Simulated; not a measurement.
# Ba2InOsO6: one candidate structure, part 2 of 2

Where does Ba2InOsO6 go from the start given, structure listed in a database for this formula (Fm-3m, No. 225)?

DFT PBE, scalar-relativistic, plane waves, PAW.

## 4. Changed: ecutrho_ratio 9, xc pbesol, ecutwfc left out

The input, input.yaml:

```yaml
crystal:
  lattice:
    - [0.0, 4.1531290753, 4.1531290753]
    - [4.1531290753, 0.0, 4.1531290753]
    - [4.1531290753, 4.1531290753, 0.0]
  atoms:
    - { symbol: Ba, position: [0.25, 0.25, 0.25] }
    - { symbol: Ba, position: [0.75, 0.75, 0.75] }
    - { symbol: In, position: [0.5, 0.5, 0.5] }
    - { symbol: Os, position: [0.0, 0.0, 0.0], spin: 1.47 }
    - { symbol: O, position: [0.7611158289, 0.2388841711, 0.2388841711], spin: 0.14 }
    - { symbol: O, position: [0.2388841711, 0.7611158289, 0.7611158289], spin: 0.14 }
    - { symbol: O, position: [0.2388841711, 0.7611158289, 0.2388841711], spin: 0.14 }
    - { symbol: O, position: [0.7611158289, 0.2388841711, 0.7611158289], spin: 0.14 }
    - { symbol: O, position: [0.2388841711, 0.2388841711, 0.7611158289], spin: 0.14 }
    - { symbol: O, position: [0.7611158289, 0.7611158289, 0.2388841711], spin: 0.14 }
basis:
  ecutrho_ratio: 9
kpoints:
  mp_grid: { grid: [8, 8, 8] }
hamiltonian:
  xc: pbesol
scf:
  occupations: { method: gaussian, width: 0.02 }
output:
  forces: true
  eigenvalues: true
  stress: true
magnetization:
  spin_polarized: true
```

Command:

```bash
> dft run input.yaml --threads 1 --pin off --max-ram 2560MiB --backend cpu --events-out ev --progress --plain --runs-dir out
```

Output:

```text
Warning: RAYON_NUM_THREADS=1 ignored (pool sized by the plan → 1); use --threads N
Engine: dft, aarch64-unknown-linux-gnu
Pseudopotentials: kind: paw
Pseudopotential: Ba, paw, valence charge 10, recommended cutoff 420 eV (normal), Ba.paw
Pseudopotential: In, paw, valence charge 13, recommended cutoff 420 eV (normal), In.paw
Pseudopotential: Os, paw, valence charge 16, recommended cutoff 420 eV (normal), Os.paw
Pseudopotential: O, paw, valence charge 6, recommended cutoff 420 eV (normal), O.paw
Functional definition: PBEsol
  exchange = pbesol_x
  correlation = pbesol_c
Crystal: 10 atoms, lattice volume = 143.270 Å³
Basis set: ecut = 420 eV, 2741 PW (Γ), exchange–correlation on 120×120×120 points (8 copies of the dense FFT grid, shifted against one another)
Bands: 54, of which v1, the nominal top of the filled ones, is band 43 counted from 1 (42 counted from 0)
Symmetry: 48 space group operations
Space group: Fm-3m (ITA 225), of the structure as read, at distance tolerance 5.2e-5 Å
Magnetic group: BNS 225.116 (UNI 1618), of the structure as read, at distance tolerance 5.2e-5 Å
k-points: 29 of 512
Non-local potential: Ba, projectors of the file, l = 0: 3, l = 1: 2, l = 2: 2, l = 3: 2
Non-local potential: In, projectors of the file, l = 0: 2, l = 1: 2, l = 2: 2, l = 3: 2
Non-local potential: Os, projectors of the file, l = 0: 3, l = 1: 2, l = 2: 2, l = 3: 1
Non-local potential: O, projectors of the file, l = 0: 2, l = 1: 2, l = 2: 1
PAW form: soft (Blöchl's): semilocal exchange-correlation on the pseudo side does not see the compensation charge
PAW frozen core: Ba, regenerated for the run's functional, and the local potential with it (the file was generated under x = pbe(κ = 0.804, μ = 0.2195149727645171), c = pbe(β = 0.06672455060314922))
PAW frozen core: In, regenerated for the run's functional, and the local potential with it (the file was generated under x = pbe(κ = 0.804, μ = 0.2195149727645171), c = pbe(β = 0.06672455060314922))
PAW frozen core: Os, regenerated for the run's functional, and the local potential with it (the file was generated under x = pbe(κ = 0.804, μ = 0.2195149727645171), c = pbe(β = 0.06672455060314922))
PAW frozen core: O, regenerated for the run's functional, and the local potential with it (the file was generated under x = pbe(κ = 0.804, μ = 0.2195149727645171), c = pbe(β = 0.06672455060314922))
PAW one-centre angular grid: Ba, 194 points (default); XC on 64 Gauss nodes
PAW one-centre angular grid: In, 590 points (default); XC on 64 Gauss nodes
PAW one-centre angular grid: Os, 590 points (default); XC on 64 Gauss nodes
PAW one-centre angular grid: O, 110 points (default); XC on 64 Gauss nodes
Initial density: superposition of atomic densities (chi_scale 0.1, normalization cell, long waves kept (reshape's long-wave potential 0.01 eV rms))
Starting moments: Σ|m| = 2.31 μB on 7 of 10 sites
Initial wavefunctions: pseudopotential atomic-orbital guess
Functional: x = pbesol(κ = 0.804, μ = 0.12345679012345678), c = pbesol(β = 0.046)
SCF iter   1: F=—  HF=-31869.968724 eV  |F-HF|=—  |Δ(HF+E_count)|=         —  Δρ=5.49e-2 (↑5.49e-2 ↓3.72e-2)  dr2=1.82e1  dr2_m=2.39e-1  M=0.870 μB ∫|m|=0.901 μB  β_m=0.30  ethr=3.10e-3  ⟨swp⟩=9.8  Hψ=15272  notcnv=0  defer=7
Mixer restart at iter 1: flushing history
preconditioner: auto → Kerker (q_TF=auto, 2.501 Å⁻¹)  [metal: Δε(μ)=0.022 eV  Ē_g=12.665 eV  σ=0.020 eV  W_gap=0.47  n_scr=26 (ndim 8)  ℏωp=26.5 eV  f_vac=0.000  D(μ)=3.14/eV (n_scr^D=14)]
spin=Collinear: Kerker preconditioning applied to the charge; magnetization (m = ρ↑ − ρ↓) channel mixes plain (no charge-response kernel on spin).
SCF iter   2: F=—  HF=-31867.292753 eV  |F-HF|=—  |Δ(HF+E_count)|=    2.68e0  Δρ=2.90e-2 (↑2.90e-2 ↓2.13e-2)  dr2=7.29e0  dr2_m=5.15e-2  M=1.361 μB ∫|m|=1.386 μB  β_m=0.48  ethr=3.10e-3  ⟨swp⟩=3.3  Hψ=5433  notcnv=0  defer=277
preconditioner: auto → Resta (q_TF=auto, 2.501 Å⁻¹)  ε∞=5.2  [insulator: Δε(μ)=0.031 eV  Ē_g=12.879 eV  σ=0.020 eV  W_gap=0.56  n_scr=26 (ndim 8)  ℏωp=26.5 eV  f_vac=0.000  D(μ)=5.25/eV (n_scr^D=50)  ε∞_Penn≈5.2]
spin=Collinear: Resta preconditioning applied to the charge; magnetization (m = ρ↑ − ρ↓) channel mixes plain (no charge-response kernel on spin).
SCF iter   3: F=—  HF=-31870.175058 eV  |F-HF|=—  |Δ(HF+E_count)|=    2.88e0  Δρ=2.11e-2 (↑2.11e-2 ↓2.01e-2)  dr2=9.41e-1  dr2_m=4.10e-1  M=2.914 μB ∫|m|=2.932 μB  β_m=0.74  ethr=3.10e-3  ⟨swp⟩=5.8  Hψ=7109  notcnv=0  defer=264
SCF iter   4: F=—  HF=-31871.489698 eV  |F-HF|=—  |Δ(HF+E_count)|=    1.31e0  Δρ=7.76e-3 (↑5.83e-3 ↓7.76e-3)  dr2=4.06e-2  dr2_m=5.39e-2  M=3.000 μB ∫|m|=3.075 μB  β_m=0.69  ethr=1.11e-3  ⟨swp⟩=4.7  Hψ=7099  notcnv=0  defer=320
SCF iter   5: F=—  HF=-31871.489173 eV  |F-HF|=—  |Δ(HF+E_count)|=   5.26e-4  Δρ=2.79e-3 (↑2.12e-3 ↓2.79e-3)  dr2=8.52e-3  dr2_m=6.36e-3  M=3.000 μB ∫|m|=3.068 μB  β_m=0.84  ethr=4.78e-5  ⟨swp⟩=3.7  Hψ=6703  notcnv=0  defer=328
SCF iter   6: F=—  HF=-31871.490689 eV  |F-HF|=—  |Δ(HF+E_count)|=   1.52e-3  Δρ=3.69e-4 (↑2.08e-4 ↓3.69e-4)  dr2=3.53e-4  dr2_m=4.53e-5  M=3.000 μB ∫|m|=3.065 μB  β_m=0.89  ethr=1.00e-5  ⟨swp⟩=3.1  Hψ=5584  notcnv=0  defer=326
SCF iter   7: F=—  HF=-31871.490891 eV  |F-HF|=—  |Δ(HF+E_count)|=   2.02e-4  Δρ=2.44e-4 (↑1.75e-4 ↓2.44e-4)  dr2=8.48e-5  dr2_m=4.48e-5  M=3.000 μB ∫|m|=3.064 μB  β_m=0.89  ethr=4.15e-7  ⟨swp⟩=2.0  Hψ=5587  notcnv=0  defer=326
SCF iter   8: F=—  HF=-31871.490911 eV  |F-HF|=—  |Δ(HF+E_count)|=   1.97e-5  Δρ=6.13e-5 (↑3.40e-5 ↓6.13e-5)  dr2=7.75e-6  dr2_m=2.29e-6  M=3.000 μB ∫|m|=3.064 μB  β_m=0.95  ethr=9.98e-8  ⟨swp⟩=2.1  Hψ=5191  notcnv=0  defer=326
SCF iter   9: F=—  HF=-31871.490911 eV  |F-HF|=—  |Δ(HF+E_count)|=   1.44e-7  Δρ=5.84e-6 (↑4.89e-6 ↓5.84e-6)  dr2=1.17e-7  dr2_m=1.64e-8  M=3.000 μB ∫|m|=3.064 μB  β_m=0.95  ethr=9.12e-9  ⟨swp⟩=2.0  Hψ=5195  notcnv=0  defer=326
SCF iter  10: F=—  HF=-31871.490911 eV  |F-HF|=—  |Δ(HF+E_count)|=   3.46e-9  Δρ=4.01e-6 (↑2.95e-6 ↓4.01e-6)  dr2=3.85e-8  dr2_m=9.40e-9  M=3.000 μB ∫|m|=3.064 μB  β_m=0.97  ethr=1.18e-10  ⟨swp⟩=15.1  Hψ=20751  notcnv=0
SCF iter  11: F=-31871.490911 eV  HF=-31871.490911 eV  |F-HF|=1.91e-9  |Δ(HF+E_count)|=  5.75e-10  Δρ=5.42e-7 (↑3.82e-7 ↓5.42e-7)  dr2=2.18e-9  dr2_m=4.47e-11  M=3.000 μB ∫|m|=3.064 μB  ethr=4.53e-11  ⟨swp⟩=3.6  Hψ=8405  notcnv=0
SCF 1 converged in 11 iterations: F = -31871.490911 eV  dr2 = 2.18e-9
SCF converged after 11 iterations
Magnetization: 3.0000 μB (44.0000 up, 41.0000 down)
Absolute magnetization: 3.0685 μB (∫|ρ↑−ρ↓|, with the PAW one-centre terms)
Spin contamination: 0.0058 ħ² per cell (⟨S²⟩ above its minimum at these occupations)
Per-site moments (μB) at R_I (Å): [(0.014210012649871142, 1.2119896926325884), (0.014210012649871201, 1.211989692632588), (0.0002580753087553464, 0.894669386346161), (1.3024305007436041, 0.8184963572150887), (0.1295031611758606, 0.8184963572150887), (0.1295031611758606, 0.818496357215089), (0.12950316117586047, 0.8184963572150887), (0.1295031611758605, 0.818496357215089), (0.12950316117586033, 0.8184963572150887), (0.12950316117586036, 0.818496357215089)]
Free energy (F): -31871.490911 eV
Harris-Foulkes:  -31871.490911 eV  (|F-HF|=1.91e-9)
Internal energy: -31871.490911 eV  (E = F + TS)
E sigma→0 (E₀):  -31871.490911 eV
Fermi energy:    11.738026 eV
--- Per-component energies (eV) ---
  E_band       = -231.176307
  E_kinetic    = 2186.293176
  E_local      = -5238.164331  (includes V_loc(G=0)·N_el)
  E_nonlocal   = 780.727124
  E_hartree    = 2031.629630
  E_xc         = -1246.717215
  E_vxc        = -1212.644192  (∫ρ·V_xc dr)
  E_paw        = -24163.969160  (= ΣΔE_a)
  E_vpaw       = -810.648977  (= ΣTr[D̂ρ^β])
  E_aug_tail   = 0.000231  (compensation charges beyond the density's cutoff)
  E_ewald      = -6222.288795
  E_core_change = 0.998429  (= ΣΔE_core)
  E_smearing   = -0.000000  (= −TS)
  E_closure    = 0.000000  (closes the sum)
  Σ components = -31871.490911   (vs F -31871.490911, Δ=0.00e0)
--- Forces (eV/Å), atoms counted from 1 ---
  atom   1  Ba    -0.00000000     0.00000000    -0.00000000
  atom   2  Ba     0.00000000    -0.00000000     0.00000000
  atom   3  In     0.00000000     0.00000000    -0.00000000
  atom   4  Os    -0.00000000    -0.00000000    -0.00000000
  atom   5  O     -0.12984098    -0.00000000    -0.00000000
  atom   6  O      0.12984098     0.00000000     0.00000000
  atom   7  O      0.00000000    -0.12984098    -0.00000000
  atom   8  O     -0.00000000     0.12984098     0.00000000
  atom   9  O      0.00000000     0.00000000    -0.12984098
  atom  10  O      0.00000000     0.00000000     0.12984098
  max |Σ_I F_I| component: 1.94e-16 eV/Å
--- Stress (GPa, compression-positive) ---
       -5.960012       0.000000       0.000000
       -0.000000      -5.960012      -0.000000
       -0.000000      -0.000000      -5.960012
  P = ⅓ Tr σ = -5.9600 GPa (-59.600 kbar)
--- Band table (eV; the first three rows and the last of 58) ---
  k-point 0 ↑: bands = ["-76.6701", "-36.1528", "-36.1528", "-36.1528", "-15.0415", "-14.8760", "-7.4156", "-6.8133", "-6.8133", "-6.3201", "-6.3201", "-6.3201", "-2.7461", "-2.7461", "-2.7461", "-2.4868", "-2.4868", "-0.6471", "-0.6471", "-0.6471", "-0.2178", "-0.2178", "-0.2178", "3.0832", "5.7897", "5.7897", "6.2227", "6.2227", "6.2227", "6.5865", "6.5865", "6.5865", "8.6608", "8.6608", "8.6608", "9.2408", "9.2408", "9.2408", "9.6784", "9.6784", "9.6784", "11.1269", "11.1269", "11.1269", "13.4940", "14.6843", "14.6843", "15.6392", "15.6392", "15.6392", "16.0168", "16.0168", "17.6626", "17.6626"]
  k-point 1 ↑: bands = ["-76.6701", "-36.1528", "-36.1528", "-36.1528", "-15.0335", "-14.8809", "-7.4056", "-6.8012", "-6.8012", "-6.3861", "-6.3459", "-6.3459", "-2.7422", "-2.7422", "-2.7355", "-2.4673", "-2.4673", "-0.6162", "-0.6162", "-0.5713", "-0.2137", "-0.2137", "-0.1630", "3.2077", "5.4925", "5.4925", "6.1141", "6.1879", "6.1879", "6.4196", "6.9189", "6.9189", "8.5842", "8.5842", "8.6934", "8.9807", "9.2440", "9.2440", "9.5863", "9.5863", "9.6376", "11.1044", "11.1513", "11.1513", "13.7776", "14.8662", "14.8662", "15.4949", "15.4949", "15.7935", "16.2292", "16.2292", "17.6765", "17.7309"]
  k-point 2 ↑: bands = ["-76.6701", "-36.1528", "-36.1528", "-36.1528", "-15.0117", "-14.8955", "-7.3715", "-6.7652", "-6.7652", "-6.5512", "-6.4143", "-6.4143", "-2.7335", "-2.7335", "-2.7138", "-2.4209", "-2.4209", "-0.5340", "-0.5340", "-0.3674", "-0.2085", "-0.2085", "-0.0393", "3.5579", "5.0679", "5.0679", "5.7587", "6.0835", "6.1014", "6.1014", "7.4353", "7.4353", "8.4149", "8.4281", "8.4281", "8.7866", "9.2517", "9.2517", "9.3697", "9.3697", "9.5253", "11.0411", "11.1903", "11.1903", "14.4271", "15.1431", "15.1431", "15.4348", "15.4348", "16.1844", "16.6690", "16.6690", "17.7325", "17.9027"]
  k-point 28 ↓: bands = ["-75.6500", "-34.8828", "-34.8828", "-34.8828", "-14.9322", "-14.9322", "-7.1972", "-6.8579", "-6.4741", "-6.4211", "-6.1427", "-6.1427", "-2.7015", "-2.6941", "-2.6941", "-2.5530", "-2.3806", "-0.1456", "-0.1456", "-0.1047", "-0.0981", "-0.0093", "0.0464", "3.6689", "4.9735", "6.1156", "6.1156", "6.4436", "6.6350", "6.9364", "6.9364", "7.5862", "8.4040", "8.4040", "8.6344", "8.6344", "8.7487", "8.9183", "9.0170", "9.5521", "9.5521", "12.2874", "12.2874", "12.7653", "13.3325", "15.7308", "17.0320", "17.0320", "17.6220", "17.7980", "17.7980", "17.8742", "18.0587", "18.3870"]
```

Wall time 64 s (1 thread of Arm Neoverse V1, shared host); peak memory 0.88 GiB.

```tsv
run	ending	energy change	pressure (GPa)	gap (eV)	abs. moment (μB)	force (eV/Å)	cycles	time
step 3	converged	-	0.0	0.41	3.08	0.00	-	5.6 min
variant	converged	not comparable	-6.0	0.28	3.07	0.13	11	64 s
```

A change of functional puts the total energy on another scale; the pressure goes from 0.0 to -6.0 GPa, the gap on the mesh goes from 0.41 to 0.28 eV and the largest force goes from 0.00 to 0.13 eV/Å. The numerical grids changed too.

## 5. Results

What follows sums up all 2 parts. Changes of volume or cell count from the first structure of part 1.

Formation energies count from the elements, computed with the same settings in runs not shown here.

```
                          quantity                                                                      value
               cell (conventional)  a = 8.306 Å, b = 8.306 Å, c = 8.306 Å, α = 90.00°, β = 90.00°, γ = 90.00°
                       space group                                                            Fm-3m (No. 225)
                            volume                                                              14.33 Å³/atom
                   gap on the mesh                                                                    0.41 eV
formation energy from the elements                                                             -1.922 eV/atom
                    largest moment                                                                    1.32 μB
```

In words: The space group stayed Fm-3m, and from the first guess the volume went from 14.50 to 14.33 Å³/atom. With -1.92 eV/atom it lies under the elements, which doesn't yet make it stable against other compounds of them. These runs have no spin-orbit coupling; with Os it would split and shift bands.

These are semilocal Kohn-Sham gaps, which aren't the measured quantity. Such gaps usually fall short of the measured ones.
